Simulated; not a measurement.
# InGaN2: the cost of one run

Method: DFT PBE, scalar-relativistic, plane waves, PAW.

### 1 The structure to begin with

It takes space group P3m1 (No. 156, trigonal). Conventional cell: a = 3.399 Å, b = 3.399 Å, c = 5.552 Å, α = 90.00°, β = 90.00°, γ = 120.00°. In (site symmetry 3m) is surrounded by 4 N at 2.13 to 2.20 Å. Ga (site symmetry 3m) is surrounded by 4 N at 1.94 to 2.05 Å. N (site symmetry 3m) has 1 Ga at 1.94 Å and 3 In at 2.13 Å in its first shell of neighbours. N (site symmetry 3m) is surrounded by 3 Ga at 2.05 Å and 1 In at 2.20 Å.

As a file:

```xyz
48
Lattice="-5.0989 2.9439 -5.5516 5.0989 -2.9439 -5.5516 -5.0989 -8.8316 5.5516" Properties=species:S:1:pos:R:3 pbc="T T T"
In    0.0000    0.0000   -5.5605
In    0.0000    0.0000   -0.0089
In   -6.7986   -5.8877   -0.0089
In   -1.6996   -8.8316   -0.0089
In   -3.3993   -5.8877   -5.5605
In   -3.3993   -5.8877   -0.0089
In    0.0000   -5.8877   -0.0089
In   -5.0989   -2.9439   -0.0089
In   -1.6996   -2.9439   -0.0089
In   -1.6996   -2.9439   -5.5605
In    1.6996   -2.9439   -5.5605
In   -3.3993    0.0000   -5.5605
Ga   -1.6996    0.9813   -8.3532
Ga   -1.6996    0.9813   -2.8016
Ga   -3.3993   -7.8503    2.7500
Ga   -3.3993   -7.8503   -2.8016
Ga    0.0000   -7.8503   -2.8016
Ga   -5.0989   -4.9065   -2.8016
Ga   -1.6996   -4.9064   -2.8016
Ga   -6.7986   -1.9626   -2.8016
Ga   -3.3993   -1.9626   -2.8016
Ga    1.6996   -4.9064   -2.8016
Ga    0.0000   -1.9626   -8.3532
Ga    0.0000   -1.9626   -2.8016
N    -1.6996    0.9813   -4.7432
N     3.3993   -1.9626   -4.7432
N    -3.3993   -7.8503   -4.7432
N    -3.3993   -7.8503    0.8084
N    -5.0989   -4.9065   -4.7432
N    -5.0989   -4.9065    0.8084
N    -1.6996   -4.9065    0.8084
N    -1.6996   -4.9065   -4.7432
N     1.6996   -4.9064   -4.7432
N    -3.3993   -1.9626   -4.7432
N     0.0000   -1.9626   -4.7432
N    -5.0989    0.9813   -4.7432
N     0.0000    0.0000   -7.7599
N     0.0000    0.0000   -2.2083
N    -6.7986   -5.8877   -2.2083
N    -1.6996   -8.8316   -2.2083
N    -3.3993   -5.8877    3.3433
N    -3.3993   -5.8877   -2.2083
N     0.0000   -5.8877   -2.2083
N    -5.0989   -2.9439   -2.2083
N    -1.6996   -2.9439   -2.2083
N    -1.6996   -2.9439   -7.7599
N    -3.3993    0.0000   -2.2083
N     1.6996   -2.9439   -2.2083
```

The runs take a perfect supercell of 48 atoms; the defect goes to fractional position (0.594, 0.261, 0.000).

### 2 The perfect supercell

input.yaml

```yaml
crystal:
  lattice:
    - [-5.098932, 2.94387, -5.551613]
    - [5.098932, -2.94387, -5.551613]
    - [-5.098932, -8.83161, 5.551613]
  atoms:
    - { symbol: In, position: [0.500799, 0.500799, 0.0] }
    - { symbol: In, position: [0.000799, 0.000799, 0.0] }
    - { symbol: In, position: [0.667466, 0.167466, 0.833333] }
    - { symbol: In, position: [0.167466, 0.667466, 0.833333] }
    - { symbol: In, position: [0.834132, 0.834132, 0.666667] }
    - { symbol: In, position: [0.334132, 0.334132, 0.666667] }
    - { symbol: In, position: [0.000799, 0.500799, 0.5] }
    - { symbol: In, position: [0.500799, 0.000799, 0.5] }
    - { symbol: In, position: [0.167466, 0.167466, 0.333333] }
    - { symbol: In, position: [0.667466, 0.667466, 0.333333] }
    - { symbol: In, position: [0.334132, 0.834132, 0.166667] }
    - { symbol: In, position: [0.834132, 0.334132, 0.166667] }
    - { symbol: Ga, position: [0.918989, 0.585655, 0.0] }
    - { symbol: Ga, position: [0.418989, 0.085655, 0.0] }
    - { symbol: Ga, position: [0.085656, 0.252322, 0.833333] }
    - { symbol: Ga, position: [0.585656, 0.752322, 0.833333] }
    - { symbol: Ga, position: [0.252322, 0.918988, 0.666667] }
    - { symbol: Ga, position: [0.752322, 0.418988, 0.666667] }
    - { symbol: Ga, position: [0.418989, 0.585655, 0.5] }
    - { symbol: Ga, position: [0.918989, 0.085655, 0.5] }
    - { symbol: Ga, position: [0.585656, 0.252322, 0.333333] }
    - { symbol: Ga, position: [0.085656, 0.752322, 0.333333] }
    - { symbol: Ga, position: [0.752322, 0.918988, 0.166667] }
    - { symbol: Ga, position: [0.252322, 0.418988, 0.166667] }
    - { symbol: "N", position: [0.593858, 0.260525, 0.0] }
    - { symbol: "N", position: [0.093858, 0.760525, 0.0] }
    - { symbol: "N", position: [0.760525, 0.927192, 0.833333] }
    - { symbol: "N", position: [0.260525, 0.427192, 0.833333] }
    - { symbol: "N", position: [0.927191, 0.593858, 0.666667] }
    - { symbol: "N", position: [0.427191, 0.093858, 0.666667] }
    - { symbol: "N", position: [0.093858, 0.260525, 0.5] }
    - { symbol: "N", position: [0.593858, 0.760525, 0.5] }
    - { symbol: "N", position: [0.260525, 0.927192, 0.333333] }
    - { symbol: "N", position: [0.760525, 0.427192, 0.333333] }
    - { symbol: "N", position: [0.427191, 0.593858, 0.166667] }
    - { symbol: "N", position: [0.927191, 0.093858, 0.166667] }
    - { symbol: "N", position: [0.698888, 0.698888, 0.0] }
    - { symbol: "N", position: [0.198888, 0.198888, 0.0] }
    - { symbol: "N", position: [0.865555, 0.365555, 0.833333] }
    - { symbol: "N", position: [0.365555, 0.865555, 0.833333] }
    - { symbol: "N", position: [0.032221, 0.032221, 0.666667] }
    - { symbol: "N", position: [0.532221, 0.532221, 0.666667] }
    - { symbol: "N", position: [0.198888, 0.698888, 0.5] }
    - { symbol: "N", position: [0.698888, 0.198888, 0.5] }
    - { symbol: "N", position: [0.365555, 0.365555, 0.333333] }
    - { symbol: "N", position: [0.865555, 0.865555, 0.333333] }
    - { symbol: "N", position: [0.532221, 0.032221, 0.166667] }
    - { symbol: "N", position: [0.032221, 0.532221, 0.166667] }
basis:
  ecutwfc: 420
  fft_grid_basis: typed
kpoints:
  mp_grid: { grid: [2, 2, 2] }
hamiltonian:
  xc: pbe
  pseudopotentials: { kind: paw }
scf:
  occupations: { method: gaussian, width: 0.05 }
output:
  forces: true
  stress: false
  eigenvalues: true
  bader: false
  write_density: true
  volumetric_format: npy
```

The run is started by

```
$ dft run input.yaml --threads 8 --pin off --max-ram 16384MiB --backend cpu --events-out ev --progress --plain --runs-dir out
```

Q: Estimate wall time and peak memory on 8 threads of AMD EPYC 7R43 (Zen 3), shared host.

About 12 s, with a peak of 4.9 GiB.
